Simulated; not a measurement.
# TaHCl (quartet): PBE0, B3LYP over a scan of the distance Ta1–Cl2, def2-SVP

How well do these functionals follow the top wave-function level for TaHCl (quartet) over a scan of the distance Ta1–Cl2?

The runs use an electronic-structure code, Gaussian basis; def2-SVP, all electrons in the functionals.

The runs, in order: PBE0, B3LYP, at 1.865 Å; 2.046 Å; 2.311 Å; 2.587 Å; 2.872 Å; 3.154 Å; 3.713 Å; 4.251 Å; 5.027 Å; 6.311 Å; 7.737 Å.

30 further runs of the same task are left out: 7 for a known fault of the program, 1 for a mislabelled method, 16 that didn't finish, 6 set aside as unsound or not needed.

**1. What is computed**

The geometry derives from a PBE0/def2-TZVP stationary point (not a proven minimum). One bond is set to the value named and the two fragments are kept rigid. No spin-orbit coupling is included. Elements past krypton take def2 core potentials.

3 atoms, charge 0, spin multiplicity 4.

Atoms are counted from 1 here; the program's logs count them from 0.

Bond lengths: Ta1–H3 1.863 Å.

As a file:

```xyz
3
ClHTa
Ta    0.00000    0.00000    1.05483
Cl    0.00000    0.00000   -3.97217
H     0.00000    0.00000    2.91733
```

No dispersion term is added. B3LYP takes the VWN-RPA correlation.

The geometry shown and the zero of energy belong to the point 5.027 Å. The yardstick, UCCSDT(Q), and other wave-function levels (R restricted, U unrestricted, valence and pair active spaces) come from earlier runs.

**2. PBE0, 1.865 Å**

Contents of in.yaml:

```yaml
crystal:
  periodic: [false, false, false]
  atoms:
    - {symbol: Ta, position_ang: [0.000000, 0.000000, 0.000833]}
    - {symbol: Cl, position_ang: [0.000000, 0.000000, -1.864167]}
    - {symbol: H, position_ang: [0.000000, 0.000000, 1.863333]}
basis:
  gaussian: {orbitals: def2-SVP}
magnetization: {spin_polarized: true, initial_magnetization: 3}
hamiltonian: {xc: {name: PBE0}}
output: {orbitals: {seedname: orbitals}}
```

Command:

```sh
> dft run in.yaml --threads 1 --pin off --events-out ev --progress --plain --max-ram 2393MiB
```

What it wrote:

```text
Functional definition: PBE0
  name "PBE0"
  cite "Adamo & Barone, J. Chem. Phys. 110, 6158 (1999) doi:10.1063/1.478522"
  cite "Perdew, Burke & Ernzerhof, Phys. Rev. Lett. 77, 3865 (1996) doi:10.1103/PhysRevLett.77.3865"
  parent pbe
  parameter a = 0.25
  parameter kappa = 0.804
  parameter beta = 0.06672455060314922
  exchange = (1 - a)*pbe_x(kappa = kappa, mu = beta*pi^2/3) + a*exact_x
  correlation = pbe_c(beta = beta)
528 factors; integrals over basis functions are off by at most 1.1e-3 eV
mean field evaluation 1: about -14075.2498 eV, gradient 1.3e1 eV
mean field evaluation 2: about -14075.0912 eV, gradient 1.5e1 eV
mean field evaluation 4: about -14076.5320 eV, gradient 5.2e-1 eV
mean field evaluation 8: about -14076.6242 eV, gradient 6.4e-2 eV
mean field evaluation 16: about -14076.6243 eV, gradient 2.1e-4 eV
mean field -14076.62426225 eV, -517.3064001592 hartree, gradient 4.1e-5 eV, S^2 3.757249; 2 other end points of the search recorded, 0 dependent functions left out
reference -14076.62429606 eV, -517.3064014016 hartree; 17, 14 occupied and 38, 41 virtual orbitals, 528 factors
Total energy: -14076.62429606 eV, -517.3064014016 hartree
```

It took 3 s on 1 thread of Arm Neoverse V2, shared host.

From the report: ⟨S²⟩ of the determinant 3.757 (pure quartet: 3.75).

Orbitals, density, ELF and potential are computed afterwards from the orbital file.

Frontier orbitals at PBE0/def2-SVP (alpha spin), with the share of their density that lies nearest to each atom:

| orbital | energy (eV) | lies on |
| --- | --- | --- |
| HOMO-1 | -5.65 | Ta1 92 % |
| HOMO | -5.65 | Ta1 92 % |
| LUMO | -2.06 | Ta1 62 %; H3 21 %; Cl2 17 % |

ELF in a plane through or near 3 of the atoms.

Ten even steps from ' ' (0.00) to '@' (1.00):
```
                        ......                          
                        ..::::..                        
                      ..::----::..      ....            
          ..::--::::....::----::..  ..::==++--..        
        ..::--====--::..::----::..  ::==**##++::        
      ..--==++******--....----..    ==##@@@@@@**::      
    ..--++**##%%%%%%==..::====::  ..%%@@@@@@@@@@++..    
    ::==**##%%%%##%%++::==####==..::@@@@@@@@@@@@##::    
    --++##%%##::..==**--########==--@@@@@@@@@@@@%%--    
    --**%%@@**--%%--**++%%..--%%**==@@@@@@@@@@@@@@==    
    --**%%@@**--%%--++++%%  --%%**==@@@@@@@@@@@@@@==    
    --++##%%##::..--**--########==--@@@@@@@@@@@@%%--    
    ::==**##%%##**%%++::==####==..::@@@@@@@@@@@@##::    
    ..--++**####%%%%==..::====::  ..%%@@@@@@@@%%++..    
      ..--==++******--..::----..    ==##@@@@@@**::      
        ..::--====--::..::----::..  ::==**##**::        
          ..::::::::....::----::..  ..::==++--..        
                      ..::----::..      ....            
                        ..::::..                        
                        ......                          
```
The map spans 8.9 Å across and 5.2 Å up, centred on the molecule. Atoms in the plane (x, y in Å): Ta1 (0.0, 0.0), Cl2 (-1.9, 0.0), H3 (1.9, 0.0).

log10 of the density (e/Å³) in the same plane.

Ten even steps from '0' (-4.0) to '9' (1.9):
```
0000001112222222222111000000
0000012222333333322222110000
0001123333334443333322211000
0012233444444444433333221100
0012334444444554444333221100
0023345555555555444444322100
0123455666656666555554332210
0134556777666776655555433210
0234567887777777666665433210
0234567998777677766765443210
0234567999778677766765443210
0234567777777777666665433210
0134556777667776655555433210
0123455666656666555554332210
0023345555555555444444322100
0012334444444554443333221100
0012234444444444433333221100
0001123333334443333322211000
0000012222333333322222110000
0000001112222222222111000000
```
The map spans 8.9 Å across and 5.2 Å up, centred on the molecule. Atoms in the plane (x, y in Å): Ta1 (0.0, 0.0), Cl2 (-1.9, 0.0), H3 (1.9, 0.0).

On the surface of density 0.002 e/bohr³ the electrostatic potential runs from -1.68 to 0.99 V.

The spin density lies nearest to Ta1 87 %; Cl2 9 %.

**3. PBE0, 2.046 Å**

Contents of in.yaml:

```yaml
crystal:
  periodic: [false, false, false]
  atoms:
    - {symbol: Ta, position_ang: [0.000000, 0.000000, 0.061167]}
    - {symbol: Cl, position_ang: [0.000000, 0.000000, -1.984833]}
    - {symbol: H, position_ang: [0.000000, 0.000000, 1.923667]}
basis:
  gaussian: {orbitals: def2-SVP}
magnetization: {spin_polarized: true, initial_magnetization: 3}
hamiltonian: {xc: {name: PBE0}}
output: {orbitals: {seedname: orbitals}}
```

The command is unchanged.

What it wrote, cut to the lines that bear on the results:

```text
Functional definition: PBE0
  name "PBE0"
  cite "Adamo & Barone, J. Chem. Phys. 110, 6158 (1999) doi:10.1063/1.478522"
  cite "Perdew, Burke & Ernzerhof, Phys. Rev. Lett. 77, 3865 (1996) doi:10.1103/PhysRevLett.77.3865"
  parent pbe
[...]
528 factors; integrals over basis functions are off by at most 1.1e-3 eV
[...]
mean field -14079.01139155 eV, -517.3941255429 hartree, gradient 1.2e-5 eV, S^2 3.758010; 2 other end points of the search recorded, 0 dependent functions left out
reference -14079.01142499 eV, -517.3941267717 hartree; 17, 14 occupied and 38, 41 virtual orbitals, 528 factors
Total energy: -14079.01142499 eV, -517.3941267717 hartree
```

Run time: 4.2 s. Hardware: 1 thread of Arm Neoverse V2, shared host.

From the report: ⟨S²⟩ of the determinant 3.758 (pure quartet: 3.75).

**4. PBE0, 2.311 Å**

Contents of in.yaml:

```yaml
crystal:
  periodic: [false, false, false]
  atoms:
    - {symbol: Ta, position_ang: [0.000000, 0.000000, 0.149600]}
    - {symbol: Cl, position_ang: [0.000000, 0.000000, -2.161700]}
    - {symbol: H, position_ang: [0.000000, 0.000000, 2.012100]}
basis:
  gaussian: {orbitals: def2-SVP}
magnetization: {spin_polarized: true, initial_magnetization: 3}
hamiltonian: {xc: {name: PBE0}}
output: {orbitals: {seedname: orbitals}}
```

The command is unchanged.

What it wrote, cut to the lines that bear on the results:

```text
Functional definition: PBE0
  name "PBE0"
  cite "Adamo & Barone, J. Chem. Phys. 110, 6158 (1999) doi:10.1063/1.478522"
  cite "Perdew, Burke & Ernzerhof, Phys. Rev. Lett. 77, 3865 (1996) doi:10.1103/PhysRevLett.77.3865"
  parent pbe
[...]
528 factors; integrals over basis functions are off by at most 1.2e-3 eV
[...]
mean field -14079.92252176 eV, -517.4276089606 hartree, gradient 8.0e-6 eV, S^2 3.759236; 4 other end points of the search recorded, 0 dependent functions left out
reference -14079.92255394 eV, -517.4276101430 hartree; 17, 14 occupied and 38, 41 virtual orbitals, 528 factors
Total energy: -14079.92255394 eV, -517.4276101430 hartree
```

Run time: 14 s. Hardware: 1 thread of Arm Neoverse V2, shared host.

From the report: ⟨S²⟩ of the determinant 3.759 (pure quartet: 3.75).

The fields below are evaluated on a grid from the run's orbitals.

Frontier orbitals at PBE0/def2-SVP (alpha spin), with the share of their density that lies nearest to each atom:

| orbital | energy (eV) | lies on |
| --- | --- | --- |
| HOMO-1 | -6.19 | Ta1 97 % |
| HOMO | -6.19 | Ta1 97 % |
| LUMO | -2.90 | Ta1 75 %; H3 15 %; Cl2 10 % |

ELF in a plane through or near 3 of the atoms.

Ten even steps from '0' (0.00) to '9' (1.00):
```
0000000000000110000000000000
0000000000001221000000000000
0000001110001332100000000000
0000123442101343100233200000
0000234553101343101356410000
0001456776311242002789850000
0002578887511353015999981000
0014788778622686128999993000
0024787227726768339999995000
0025895776738707649999996000
0025895776738707649999996100
0024787217726768439999995000
0014788778622676128999993000
0002578887511353015999981000
0001456776311242002789850000
0000234553101343101356410000
0000123442101343100233200000
0000001110001332100000000000
0000000000001221000000000000
0000000000000110000000000000
```
The map spans 9.5 Å across and 5.2 Å up, centred on the molecule. Atoms in the plane (x, y in Å): Ta1 (0.1, 0.0), Cl2 (-2.2, 0.0), H3 (2.0, 0.0).

On the surface of density 0.002 e/bohr³ the electrostatic potential runs from -0.94 to 1.35 V.

The spin density lies nearest to Ta1 93 %.

**5. PBE0, 2.587 Å**

Contents of in.yaml:

```yaml
crystal:
  periodic: [false, false, false]
  atoms:
    - {symbol: Ta, position_ang: [0.000000, 0.000000, 0.241500]}
    - {symbol: Cl, position_ang: [0.000000, 0.000000, -2.345500]}
    - {symbol: H, position_ang: [0.000000, 0.000000, 2.104000]}
basis:
  gaussian: {orbitals: def2-SVP}
magnetization: {spin_polarized: true, initial_magnetization: 3}
hamiltonian: {xc: {name: PBE0}}
output: {orbitals: {seedname: orbitals}}
```

Same command.

What it wrote, cut to the lines that bear on the results:

```text
Functional definition: PBE0
  name "PBE0"
  cite "Adamo & Barone, J. Chem. Phys. 110, 6158 (1999) doi:10.1063/1.478522"
  cite "Perdew, Burke & Ernzerhof, Phys. Rev. Lett. 77, 3865 (1996) doi:10.1103/PhysRevLett.77.3865"
  parent pbe
[...]
528 factors; integrals over basis functions are off by at most 1.2e-3 eV
[...]
mean field -14079.56482958 eV, -517.4144640151 hartree, gradient 8.1e-6 eV, S^2 3.760861; 12 other end points of the search recorded, 0 dependent functions left out
reference -14079.56486136 eV, -517.4144651832 hartree; 17, 14 occupied and 38, 41 virtual orbitals, 528 factors
Total energy: -14079.56486136 eV, -517.4144651832 hartree
```

Wall time 15 s (1 thread of Arm Neoverse V2, shared host).

From the report: ⟨S²⟩ of the determinant 3.761 (pure quartet: 3.75).

**6. PBE0, 2.872 Å**

Contents of in.yaml:

```yaml
crystal:
  periodic: [false, false, false]
  atoms:
    - {symbol: Ta, position_ang: [0.000000, 0.000000, 0.336500]}
    - {symbol: Cl, position_ang: [0.000000, 0.000000, -2.535500]}
    - {symbol: H, position_ang: [0.000000, 0.000000, 2.199000]}
basis:
  gaussian: {orbitals: def2-SVP}
magnetization: {spin_polarized: true, initial_magnetization: 3}
hamiltonian: {xc: {name: PBE0}}
output: {forces: true, orbitals: {seedname: orbitals}}
```

The command is unchanged.

What it wrote, cut to the lines that bear on the results:

```text
Functional definition: PBE0
  name "PBE0"
  cite "Adamo & Barone, J. Chem. Phys. 110, 6158 (1999) doi:10.1063/1.478522"
  cite "Perdew, Burke & Ernzerhof, Phys. Rev. Lett. 77, 3865 (1996) doi:10.1103/PhysRevLett.77.3865"
  parent pbe
[...]
528 factors; integrals over basis functions are off by at most 1.3e-3 eV
[...]
mean field -14078.79730659 eV, -517.3862580657 hartree, gradient 4.7e-6 eV, S^2 3.763832; 10 other end points of the search recorded, 0 dependent functions left out
[...]
reference -14078.79733838 eV, -517.3862592338 hartree; 17, 14 occupied and 38, 41 virtual orbitals, 528 factors
Total energy: -14078.79733838 eV, -517.3862592338 hartree
Atom 0 at     0.000000     0.000000     0.336500 Å, force    -0.000001    -0.000002    -2.239911 eV/Å
Atom 1 at     0.000000     0.000000    -2.535500 Å, force    -0.000000    -0.000000     2.878684 eV/Å
Atom 2 at     0.000000     0.000000     2.199000 Å, force     0.000001     0.000003    -0.638772 eV/Å
Dipole moment:     0.000000     0.000000     0.709162 e Å
```

Wall time 16 s (1 thread of Arm Neoverse V2, shared host).

From the report: ⟨S²⟩ of the determinant 3.764 (pure quartet: 3.75).

**7. PBE0, 3.154 Å**

Contents of in.yaml:

```yaml
crystal:
  periodic: [false, false, false]
  atoms:
    - {symbol: Ta, position_ang: [0.000000, 0.000000, 0.430500]}
    - {symbol: Cl, position_ang: [0.000000, 0.000000, -2.723500]}
    - {symbol: H, position_ang: [0.000000, 0.000000, 2.293000]}
basis:
  gaussian: {orbitals: def2-SVP}
magnetization: {spin_polarized: true, initial_magnetization: 3}
hamiltonian: {xc: {name: PBE0}}
output: {forces: true, orbitals: {seedname: orbitals}}
```

Launched as before.

What it wrote, cut to the lines that bear on the results:

```text
Functional definition: PBE0
  name "PBE0"
  cite "Adamo & Barone, J. Chem. Phys. 110, 6158 (1999) doi:10.1063/1.478522"
  cite "Perdew, Burke & Ernzerhof, Phys. Rev. Lett. 77, 3865 (1996) doi:10.1103/PhysRevLett.77.3865"
  parent pbe
[...]
528 factors; integrals over basis functions are off by at most 1.3e-3 eV
[...]
mean field -14077.99741551 eV, -517.3568626106 hartree, gradient 7.5e-6 eV, S^2 3.770672; 11 other end points of the search recorded, 0 dependent functions left out
[...]
reference -14077.99744760 eV, -517.3568637898 hartree; 17, 14 occupied and 38, 41 virtual orbitals, 528 factors
Total energy: -14077.99744760 eV, -517.3568637898 hartree
Atom 0 at     0.000000     0.000000     0.430500 Å, force    -0.000000    -0.000001    -1.916981 eV/Å
Atom 1 at     0.000000     0.000000    -2.723500 Å, force    -0.000000     0.000000     2.732953 eV/Å
Atom 2 at     0.000000     0.000000     2.293000 Å, force     0.000001     0.000000    -0.815972 eV/Å
Dipole moment:     0.000000    -0.000000     1.027606 e Å
```

It took 16 s on 1 thread of Arm Neoverse V2, shared host.

From the report: ⟨S²⟩ of the determinant 3.771 (pure quartet: 3.75).

**8. PBE0, 3.713 Å**

Contents of in.yaml:

```yaml
crystal:
  periodic: [false, false, false]
  atoms:
    - {symbol: Ta, position_ang: [0.000000, 0.000000, 0.616833]}
    - {symbol: Cl, position_ang: [0.000000, 0.000000, -3.096167]}
    - {symbol: H, position_ang: [0.000000, 0.000000, 2.479333]}
basis:
  gaussian: {orbitals: def2-SVP}
magnetization: {spin_polarized: true, initial_magnetization: 3}
hamiltonian: {xc: {name: PBE0}}
output: {forces: true, orbitals: {seedname: orbitals}}
```

Launched as before.

What it wrote, cut to the lines that bear on the results:

```text
Functional definition: PBE0
  name "PBE0"
  cite "Adamo & Barone, J. Chem. Phys. 110, 6158 (1999) doi:10.1063/1.478522"
  cite "Perdew, Burke & Ernzerhof, Phys. Rev. Lett. 77, 3865 (1996) doi:10.1103/PhysRevLett.77.3865"
  parent pbe
[...]
528 factors; integrals over basis functions are off by at most 1.3e-3 eV
[...]
mean field -14076.67602551 eV, -517.3083024239 hartree, gradient 7.2e-6 eV, S^2 3.838319; 11 other end points of the search recorded, 0 dependent functions left out
[...]
reference -14076.67605792 eV, -517.3083036149 hartree; 17, 14 occupied and 38, 41 virtual orbitals, 528 factors
Total energy: -14076.67605792 eV, -517.3083036149 hartree
Atom 0 at     0.000000     0.000000     0.616833 Å, force     0.000000     0.000001    -0.942457 eV/Å
Atom 1 at     0.000000     0.000000    -3.096167 Å, force    -0.000000     0.000000     1.950496 eV/Å
Atom 2 at     0.000000     0.000000     2.479333 Å, force    -0.000000    -0.000001    -1.008039 eV/Å
Dipole moment:     0.000000    -0.000000     1.497305 e Å
```

It took 27 s on 1 thread of Arm Neoverse V2, shared host.

From the report: ⟨S²⟩ of the determinant 3.838 (pure quartet: 3.75).

**9. PBE0, 4.251 Å**

Contents of in.yaml:

```yaml
crystal:
  periodic: [false, false, false]
  atoms:
    - {symbol: Ta, position_ang: [0.000000, 0.000000, 0.796167]}
    - {symbol: Cl, position_ang: [0.000000, 0.000000, -3.454833]}
    - {symbol: H, position_ang: [0.000000, 0.000000, 2.658667]}
basis:
  gaussian: {orbitals: def2-SVP}
magnetization: {spin_polarized: true, initial_magnetization: 3}
hamiltonian: {xc: {name: PBE0}}
output: {orbitals: {seedname: orbitals}}
```

Same command.

What it wrote, cut to the lines that bear on the results:

```text
Functional definition: PBE0
  name "PBE0"
  cite "Adamo & Barone, J. Chem. Phys. 110, 6158 (1999) doi:10.1063/1.478522"
  cite "Perdew, Burke & Ernzerhof, Phys. Rev. Lett. 77, 3865 (1996) doi:10.1103/PhysRevLett.77.3865"
  parent pbe
[...]
528 factors; integrals over basis functions are off by at most 1.3e-3 eV
[...]
mean field -14075.95405327 eV, -517.2817704334 hartree, gradient 3.0e-6 eV, S^2 4.209756; 17 other end points of the search recorded, 0 dependent functions left out
reference -14075.95408587 eV, -517.2817716315 hartree; 17, 14 occupied and 38, 41 virtual orbitals, 528 factors
Total energy: -14075.95408587 eV, -517.2817716315 hartree
```

It took 49 s on 1 thread of Arm Neoverse V2, shared host.

From the report: ⟨S²⟩ of the determinant 4.210 (pure quartet: 3.75).

**10. PBE0, 5.027 Å**

Contents of in.yaml:

```yaml
crystal:
  periodic: [false, false, false]
  atoms:
    - {symbol: Ta, position_ang: [0.000000, 0.000000, 1.054833]}
    - {symbol: Cl, position_ang: [0.000000, 0.000000, -3.972167]}
    - {symbol: H, position_ang: [0.000000, 0.000000, 2.917333]}
basis:
  gaussian: {orbitals: def2-SVP}
magnetization: {spin_polarized: true, initial_magnetization: 3}
hamiltonian: {xc: {name: PBE0}}
output: {forces: true, orbitals: {seedname: orbitals}}
```

Same command.

What it wrote, cut to the lines that bear on the results:

```text
Functional definition: PBE0
  name "PBE0"
  cite "Adamo & Barone, J. Chem. Phys. 110, 6158 (1999) doi:10.1063/1.478522"
  cite "Perdew, Burke & Ernzerhof, Phys. Rev. Lett. 77, 3865 (1996) doi:10.1103/PhysRevLett.77.3865"
  parent pbe
[...]
528 factors; integrals over basis functions are off by at most 1.3e-3 eV
[...]
mean field -14075.53355257 eV, -517.2663173176 hartree, gradient 2.5e-6 eV, S^2 4.406255; 29 other end points of the search recorded, 0 dependent functions left out
[...]
reference -14075.53358615 eV, -517.2663185515 hartree; 17, 14 occupied and 38, 41 virtual orbitals, 528 factors
Total energy: -14075.53358615 eV, -517.2663185515 hartree
Atom 0 at     0.000000     0.000000     1.054833 Å, force     0.000128    -0.000057     0.751026 eV/Å
Atom 1 at     0.000000     0.000000    -3.972167 Å, force    -0.000035     0.000015     0.326591 eV/Å
Atom 2 at     0.000000     0.000000     2.917333 Å, force    -0.000094     0.000042    -1.077616 eV/Å
Dipole moment:     0.009419    -0.004211     1.049516 e Å
```

It took 99 s on 1 thread of Arm Neoverse V2, shared host.

From the report: ⟨S²⟩ of the determinant 4.406 (pure quartet: 3.75). The determinant is far from a pure spin state, so its energy mixes those of several spin states (harmless only where they are near-degenerate, as at dissociation).

**11. PBE0, 6.311 Å**

Contents of in.yaml:

```yaml
crystal:
  periodic: [false, false, false]
  atoms:
    - {symbol: Ta, position_ang: [0.000000, 0.000000, 1.482833]}
    - {symbol: Cl, position_ang: [0.000000, 0.000000, -4.828167]}
    - {symbol: H, position_ang: [0.000000, 0.000000, 3.345333]}
basis:
  gaussian: {orbitals: def2-SVP}
magnetization: {spin_polarized: true, initial_magnetization: 3}
hamiltonian: {xc: {name: PBE0}}
output: {orbitals: {seedname: orbitals}}
```

Same command.

What it wrote, cut to the lines that bear on the results:

```text
Functional definition: PBE0
  name "PBE0"
  cite "Adamo & Barone, J. Chem. Phys. 110, 6158 (1999) doi:10.1063/1.478522"
  cite "Perdew, Burke & Ernzerhof, Phys. Rev. Lett. 77, 3865 (1996) doi:10.1103/PhysRevLett.77.3865"
  parent pbe
[...]
528 factors; integrals over basis functions are off by at most 1.3e-3 eV
[...]
mean field -14075.31263109 eV, -517.2581986029 hartree, gradient 5.8e-6 eV, S^2 4.512922; 26 other end points of the search recorded, 0 dependent functions left out
reference -14075.31266680 eV, -517.2581999153 hartree; 17, 14 occupied and 38, 41 virtual orbitals, 528 factors
Total energy: -14075.31266680 eV, -517.2581999153 hartree
```

It took 2.2 min on 1 thread of Arm Neoverse V2, shared host.

From the report: ⟨S²⟩ of the determinant 4.513 (pure quartet: 3.75). The determinant is far from a pure spin state, so its energy mixes those of several spin states (harmless only where they are near-degenerate, as at dissociation).

From 5.027 Å: +220.9 meV.

(Continued in part 2 of 2.)
